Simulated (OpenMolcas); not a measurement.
**Tc²⁺ among point charges: CASSCF and CASPT2 levels and susceptibility**

Aim: the splitting of the states of Tc²⁺ in the field of 4 point charges, its lowest levels with spin-orbit coupling and its magnetic susceptibility.

The numbers are computed with OpenMolcas 26.06 (state-averaged CASSCF and CASPT2, spin-orbit coupling by RASSI with atomic mean-field integrals), except any that are marked as measured or tabulated.

### Step 1. The atom as given

```
Species                           : Tc²⁺ (technetium, Z = 43, 41 electrons)
Basis                             : ANO-RCC-VDZP [6s5p3d1f], 43 functions
Scalar Hamiltonian                : DKH2, point nucleus
Inactive shells                   : 1s 2s 2p 3s 3p 3d 4s 4p
Active space                      : 5 electrons in 5 orbitals (4d)
Some configurations of this space : 4d⁵
Orbitals                          : optimised for each spin and parity, averaged over all roots
```

Outer shells as boxes (Hund's rule):

4d5
```
4d [↑ ][↑ ][↑ ][↑ ][↑ ]
```

The ion sits among 4 point charges of -1.6 e arranged as a tetrahedron (Td), 1.92 Å from the ion.

Each step is its own input file, run in one work folder so that later steps find the files of earlier ones. Labels, J, g values, rates, χT and fits are worked out afterwards by a script from the matrices that RASSI stores.

### Step 2. GATEWAY and SEWARD: basis and integrals

a.inp

```
&GATEWAY
Coord
1

Tc 0.0 0.0 0.0
Basis=ANO-RCC-VDZP
Group=NoSym
NoMove
AngMom=0.0 0.0 0.0
AMFI
XField
4 Angstrom 0
1.108513 1.108513 1.108513 -1.600000
1.108513 -1.108513 -1.108513 -1.600000
-1.108513 1.108513 -1.108513 -1.600000
-1.108513 -1.108513 1.108513 -1.600000
&SEWARD
```

The run is started by

```console
$ OMP_NUM_THREADS=1 MOLCAS_MEM=1689 MOLCAS_PROJECT=a pymolcas a.inp > a.log
```

The log of the run:

```text
Basis set label: TC.ANO-RCC...6S5P3D1F.

      Electronic valence basis set:
      ------------------
      Associated Effective Charge  43.000000 au
      Associated Actual Charge     43.000000 au
      Nuclear Model: Point charge

      Shell  nPrim  nBasis  Cartesian Spherical Contaminant
         s      21       6        X
         p      18       5        X
         d      13       3                 X
         f       6       1                 X
                  Relativistic Douglas-Kroll-Hess integrals:
                    - DKH order of Hamiltonian: 2
                    - DKH order of Properties : 0
                  Atomic mean-field integrals
```

### Step 3. Reference wave functions, sextets, 1 root

a.inp

```
&RASSCF
FileOrb=start.orb
Symmetry=1
Spin=6
nActEl=5 0 0
Inactive=18
Ras2=5
CIRoot=1 1 1
SDav=1
CIMx=300
Iter=120 100
PrWF=0.3
OrbListing=Nothing
MaxOrb=0
>>> COPY $Project.JobIph JOB001
```

start.orb holds the contracted functions of the basis, ordered by shell, or the orbitals of the step before.

The log of the run (excerpt; [...] marks lines left out):

```text
[...]
      Number of active orbitals                  5
[...]
      Spin quantum number                      2.5
[...]
      Active orbitals                            5
[...]
      Number of CSFs                             1
      Number of root(s) required                 1
[...]
      Convergence after 11 iterations
[...]
      Natural orbitals and occupation numbers for root  1
      sym 1:   1.000000   1.000000   1.000000   1.000000   1.000000
::    RASSCF root number  1 Total energy:  -4285.34356199
```

### Step 4. Reference wave functions, quartets, 24 roots

a.inp

```
&RASSCF
FileOrb=start.orb
Symmetry=1
Spin=4
nActEl=5 0 0
Inactive=18
Ras2=5
CIRoot=24 24 1
SDav=24
CIMx=300
Iter=120 100
PrWF=0.3
OrbListing=Nothing
MaxOrb=0
>>> COPY $Project.JobIph JOB002
```

The log of the run (excerpt; [...] marks lines left out):

```text
[...]
      Number of active orbitals                  5
[...]
      Spin quantum number                      1.5
[...]
      Active orbitals                            5
[...]
      Number of CSFs                            24
      Number of root(s) required                24
[...]
      Convergence after  9 iterations
[...]
      Natural orbitals and occupation numbers for root  1
      sym 1:   0.819458   0.983535   1.182857   0.367752   1.646398
      Natural orbitals and occupation numbers for root  2
      sym 1:   0.410056   0.993313   1.598078   0.767068   1.231485
      Natural orbitals and occupation numbers for root  3
      sym 1:   0.925255   0.258869   1.745037   0.988028   1.082811
::    RASSCF root number  1 Total energy:  -4285.24619799
::    RASSCF root number  2 Total energy:  -4285.24619799
::    RASSCF root number  3 Total energy:  -4285.24619799
[...]
::    RASSCF root number 21 Total energy:  -4285.16834256
::    RASSCF root number 22 Total energy:  -4285.16685057
::    RASSCF root number 23 Total energy:  -4285.16685057
::    RASSCF root number 24 Total energy:  -4285.16685057
```

### Step 5. CASSCF: doublets, 75 roots

a.inp

```
&RASSCF
FileOrb=start.orb
Symmetry=1
Spin=2
nActEl=5 0 0
Inactive=18
Ras2=5
CIRoot=75 75 1
SDav=75
CIMx=300
Iter=120 100
PrWF=0.3
OrbListing=Nothing
MaxOrb=0
>>> COPY $Project.JobIph JOB003
```

The log of the run (excerpt; [...] marks lines left out):

```text
[...]
      Number of active orbitals                  5
[...]
      Spin quantum number                      0.5
[...]
      Active orbitals                            5
[...]
      Number of CSFs                            75
      Number of root(s) required                75
[...]
      Convergence after  9 iterations
[...]
      Natural orbitals and occupation numbers for root  1
      sym 1:   0.221378   0.237425   1.790574   0.982972   1.767650
      Natural orbitals and occupation numbers for root  2
      sym 1:   0.278854   0.926000   1.698728   0.275354   1.821063
      Natural orbitals and occupation numbers for root  3
      sym 1:   0.975581   0.245667   1.789791   0.224588   1.764372
::    RASSCF root number  1 Total energy:  -4285.20612320
::    RASSCF root number  2 Total energy:  -4285.20612320
::    RASSCF root number  3 Total energy:  -4285.20612320
[...]
::    RASSCF root number 27 Total energy:  -4285.16110388
::    RASSCF root number 28 Total energy:  -4285.16110388
::    RASSCF root number 29 Total energy:  -4285.16109806
::    RASSCF root number 30 Total energy:  -4285.15764569
```

### Step 6. RASSI: spin-orbit coupling between the states

a.inp

```
&RASSI
NrOfJobIphs=3 1 24 75
1
1 2 3 4 5 6 7 8 9 10 11 12 13 14 15 16 17 18 19 20 21 22 23 24
1 2 3 4 5 6 7 8 9 10 11 12 13 14 15 16 17 18 19 20 21 22 23 24 25 26 27
28 29 30 31 32 33 34 35 36 37 38 39 40 41 42 43 44 45 46 47 48 49 50 51
52 53 54 55 56 57 58 59 60 61 62 63 64 65 66 67 68 69 70 71 72 73 74 75
IphNames
JOB001
JOB002
JOB003
EJob
SpinOrbit
DIPRint=1.0
SOCoupling=1000.0
Subsets=2
Property=9
'ANGMOM' 1 'ANGMOM' 2 'ANGMOM' 3 'MLTPL  1' 1 'MLTPL  1' 2 'MLTPL  1' 3
'AMFI' 1 'AMFI' 2 'AMFI' 3
SOProperty=3
'ANGMOM' 1 'ANGMOM' 2 'ANGMOM' 3
```

The run is started by

```console
$ OMP_NUM_THREADS=1 MOLCAS_MEM=1689 MOLCAS_PROJECT=a pymolcas a.inp > a.log
```

The log of the run:

```text
SPIN-FREE ENERGIES:
  (Shifted by EMIN (a.u.) =      -4285.3435619943)

 SF State       Relative EMIN(au)   Rel lowest level(eV)    D:o, cm**(-1)      L_eff

     1             0.0000000000        0.0000000000              0.0000         0.0
     2             0.0973639998        2.6494094053          21368.9280         3.4
     3             0.0973639998        2.6494094053          21368.9280         3.4
     4             0.0973639998        2.6494094053          21368.9280         3.4
     5             0.1011155076        2.7514931320          22192.2887         3.7
     6             0.1011155076        2.7514931320          22192.2887         3.7
     7             0.1011155076        2.7514931320          22192.2887         3.7
     8             0.1037766674        2.8239069795          22776.3458         3.9
     9             0.1064143813        2.8956828312          23355.2571         3.8
    10             0.1064143813        2.8956828312          23355.2571         3.8
    11             0.1229696664        3.3461750891          26988.7222         2.0
    12             0.1229696664        3.3461750891          26988.7222         2.0
    13             0.1229696664        3.3461750891          26988.7222         2.0
    14             0.1302017948        3.5429713291          28575.9909         1.9
    15             0.1302017948        3.5429713291          28575.9909         1.9
    16             0.1302017948        3.5429713291          28575.9909         1.9
    17             0.1308711599        3.5611856798          28722.8996         1.9
    18             0.1308711599        3.5611856798          28722.8996         1.9
    26             0.1374387923        3.7399000636          30164.3283         5.0
    27             0.1374387923        3.7399000636          30164.3283         5.0
    28             0.1374387923        3.7399000636          30164.3283         5.0
    29             0.1408352468        3.8323222978          30909.7639         5.1
    30             0.1439339242        3.9166416044          31589.8449         5.5
    31             0.1439339242        3.9166416044          31589.8449         5.5
    32             0.1439339242        3.9166416044          31589.8449         5.5
    33             0.1472557475        4.0070330233          32318.9009         5.5
    34             0.1472557475        4.0070330233          32318.9009         5.5
    35             0.1472557475        4.0070330233          32318.9009         5.5
    36             0.1477551451        4.0206223243          32428.5060         5.4
    37             0.1477551451        4.0206223243          32428.5060         5.4
    38             0.1494382613        4.0664222471          32797.9073         5.8
    39             0.1598578618        4.3499540219          35084.7453         3.5
    40             0.1598578618        4.3499540219          35084.7453         3.5
    41             0.1598578618        4.3499540219          35084.7453         3.5
    42             0.1678333103        4.5669770323          36835.1539         3.3
    43             0.1678333103        4.5669770323          36835.1539         3.3
    19             0.1720983835        4.6830355869          37771.2293         2.8
    20             0.1720983835        4.6830355869          37771.2293         2.8
    21             0.1720983835        4.6830355869          37771.2293         2.8
    44             0.1731917850        4.7127885557          38011.2032         3.3
Eigenvalues of complex Hamiltonian:
   -----------------------------------
  (Shifted by EMIN (a.u.) =      -4285.3435619943)

 SO State       Relative EMIN(au)   Rel lowest level(eV)    D:o, cm**(-1)     J-value

     1            -0.0005607247        0.0000000000              0.0000         2.0
     2            -0.0005607247        0.0000000000              0.0000         2.0
     3            -0.0005604110        0.0000085368              0.0689         1.8
     4            -0.0005604110        0.0000085368              0.0689         2.2
     5            -0.0005604110        0.0000085368              0.0689         1.8
     6            -0.0005604110        0.0000085368              0.0689         2.1
     7             0.0962739687        2.6350062460          21252.7587         3.2
     8             0.0962739687        2.6350062460          21252.7587         2.3
     9             0.0962739687        2.6350062460          21252.7587         3.2
    10             0.0962739687        2.6350062460          21252.7587         2.4
    11             0.0965217060        2.6417475189          21307.1307         3.2
    12             0.0965217060        2.6417475189          21307.1307         3.2
    13             0.0965664582        2.6429652897          21316.9527         2.8
    14             0.0965664582        2.6429652897          21316.9527         2.8
    15             0.0967944145        2.6491682968          21366.9833         3.3
    16             0.0967944145        2.6491682969          21366.9833         3.3
    17             0.0967944145        2.6491682969          21366.9833         2.8
    18             0.0967944145        2.6491682968          21366.9833         2.9
    19             0.1000883557        2.7388010013          22089.9198         3.8
    20             0.1000883557        2.7388010013          22089.9198         3.8
    21             0.1001322284        2.7399948395          22099.5488         3.2
    22             0.1001322284        2.7399948395          22099.5488         4.5
    23             0.1001322284        2.7399948395          22099.5488         3.2
    24             0.1001322284        2.7399948395          22099.5488         4.4
    25             0.1008599550        2.7597972884          22259.2663         2.9
    26             0.1008599550        2.7597972884          22259.2663         3.1
    27             0.1008599550        2.7597972884          22259.2663         2.9
    28             0.1008599550        2.7597972884          22259.2663         2.7
    29             0.1009695967        2.7627807910          22283.3299         2.1
    30             0.1009695967        2.7627807910          22283.3299         2.1
    31             0.1031929886        2.8232823667          22771.3080         3.3
    32             0.1031929886        2.8232823667          22771.3080         3.8
    33             0.1031929886        2.8232823667          22771.3080         3.8
    34             0.1031929886        2.8232823667          22771.3080         3.3
    35             0.1057741816        2.8935202066          23337.8144         3.4
    36             0.1057741816        2.8935202066          23337.8144         3.4
    37             0.1058560673        2.8957484314          23355.7862         3.4
    38             0.1058560673        2.8957484314          23355.7862         3.6
    39             0.1058560673        2.8957484314          23355.7862         3.6
    40             0.1058560673        2.8957484314          23355.7862         3.4
    41             0.1058649828        2.8959910343          23357.7429         3.5
Weights of the five most important spin-orbit-free states for each spin-orbit state.

 SO State  Total energy (au)           Spin-free states, spin, and weights
 -------------------------------------------------------------------------------------------------------
    1        -0.000561       1 2.5  0.9953   14 1.5  0.0010   15 1.5  0.0010   16 1.5  0.0010    4 1.5  0.0006
    2        -0.000561       1 2.5  0.9953   16 1.5  0.0010   14 1.5  0.0010   15 1.5  0.0010    4 1.5  0.0006
    3        -0.000560       1 2.5  0.9953   15 1.5  0.0011   14 1.5  0.0011   16 1.5  0.0008    4 1.5  0.0006
    4        -0.000560       1 2.5  0.9953   16 1.5  0.0013   14 1.5  0.0009   15 1.5  0.0009    2 1.5  0.0006
    5        -0.000560       1 2.5  0.9953   15 1.5  0.0015   14 1.5  0.0008    4 1.5  0.0008   16 1.5  0.0007
    6        -0.000560       1 2.5  0.9953   14 1.5  0.0013   16 1.5  0.0013    3 1.5  0.0007    2 1.5  0.0007
    7         0.096274       4 1.5  0.5762    3 1.5  0.2322    2 1.5  0.1575    5 1.5  0.0035    8 1.5  0.0030
    8         0.096274       2 1.5  0.5008    3 1.5  0.3832    4 1.5  0.0819    7 1.5  0.0039    8 1.5  0.0030
    9         0.096274       4 1.5  0.5564    3 1.5  0.2707    2 1.5  0.1388    5 1.5  0.0037   27 0.5  0.0031
   10         0.096274       2 1.5  0.4908    3 1.5  0.4017    4 1.5  0.0734    7 1.5  0.0040    8 1.5  0.0030
   11         0.096522       2 1.5  0.3237    3 1.5  0.3237    4 1.5  0.3237   17 1.5  0.0035   18 1.5  0.0035
   12         0.096522       2 1.5  0.3237    4 1.5  0.3237    3 1.5  0.3237   17 1.5  0.0035   18 1.5  0.0035
```

These steps took 32 s in all on 1 thread of Intel Xeon 6975P-C (Granite Rapids), shared host.

States without spin-orbit coupling:

```
state  degeneracy  E (cm-1)  free-ion L (%)
  6A1           1         0         S (100)
  4T1           3     21369          G (77)
  4T2           3     22192          G (98)
  4A1           1     22776         G (100)
   4E           2     23355         G (100)
  4T2           3     26989          D (95)
  4T1           3     28576          P (77)
   4E           2     28723         D (100)
  2T2           3     30164          I (62)
  2A2           1     30910          I (77)
  2T1           3     31590          I (85)
  2T2           3     32319          I (92)
   2E           2     32429          I (86)
  2A1           1     32798         I (100)
  2T2           3     35085          D (48)
   2E           2     36835          D (62)
  4T1           3     37771          F (99)
  2T1           3     38011          F (68)
  4A2           1     38456         F (100)
  2A2           1     38514          F (77)
  2T2           3     38702          G (44)
  4T2           3     38784          F (93)
  2T1           3     40045          H (77)
  2A1           1     40046          G (96)
```

With spin-orbit coupling:

| E (cm-1) | Degeneracy | Label | 2S+1 | g |
| --- | --- | --- | --- | --- |
| 0.0 | 2 | Γ7 | 6 | 3.33 3.33 3.33 |
| 0.1 | 4 | Γ8 | 6 |  |
| 21253 | 4 | Γ8 | 4 |  |
| 21307 | 2 | Γ7 | 4 | 2.44 2.44 2.44 |
| 21317 | 2 | Γ6 | 4 | 2.85 2.85 2.85 |
| 21367 | 4 | Γ8 | 4 |  |
| 22090 | 2 | Γ6 | 4 | 3.20 3.20 3.20 |
| 22100 | 4 | Γ8 | 4 |  |
| 22259 | 4 | Γ8 | 4 |  |
| 22283 | 2 | Γ7 | 4 | 1.61 1.61 1.61 |
| 22771 | 4 | Γ8 | 4 |  |
| 23338 | 2 | Γ7 | 4 | 1.81 1.81 1.81 |
| 23356 | 4 | Γ8 | 4 |  |
| 23358 | 2 | Γ6 | 4 | 2.22 2.22 2.22 |
| 26430 | 2 | Γ7 | 4 | 3.25 3.25 3.25 |
| 26522 | 4 | Γ8 | 4 |  |
| 26794 | 4 | Γ8 | 4 |  |
| 27159 | 2 | Γ6 | 4 | 0.63 0.63 0.63 |
| 27691 | 2 | Γ7 | 4 | 1.35 1.35 1.35 |
| 28130 | 4 | Γ8 | 4 |  |
| 28469 | 2 | Γ6 | 4 | 0.10 0.10 0.10 |
| 28969 | 2 | Γ6 | 4 | 0.12 0.12 0.12 |
| 29062 | 4 | Γ8 | 4 |  |
| 29375 | 4 | Γ8 | 4 |  |

The table of states holds 24 of 43 computed; the rest, higher up, is left out. Principal g values are given for doublets only; a zero marks a field direction without first-order Zeeman splitting.

Powder χT (cm³ K/mol): 4.38 at 2 K, 4.38 at 5 K, 4.38 at 10 K, 4.38 at 20 K, 4.38 at 50 K, 4.38 at 100 K, 4.38 at 150 K, 4.38 at 200 K, 4.38 at 250 K, 4.38 at 300 K.

A ligand-field fit to the states below 45000 cm-1 gives 10Dq = -3431 cm-1, B = 723 cm-1 and C = 3104 cm-1 (C/B = 4.29), with a deviation of 270 cm-1.

Orbitals of the lowest block (energies include the constant potential of the surroundings):

```
shell     space  energy (hartree)  mean occupation  ⟨r²⟩ (bohr²)
   1s  inactive         -776.2435            2.000       0.00155
   2s  inactive         -112.6802            2.000        0.0262
   2p  inactive         -100.5480            6.000        0.0207
   3s  inactive          -19.9558            2.000         0.195
   3p  inactive          -15.8544            6.000         0.199
   3d  inactive           -9.1990           10.000         0.189
   4s  inactive           -2.1946            2.000          1.28
   4p  inactive           -0.9617            6.000          1.58
   4d      RAS2                              5.000          3.56
```

[end of part 1 of 2]
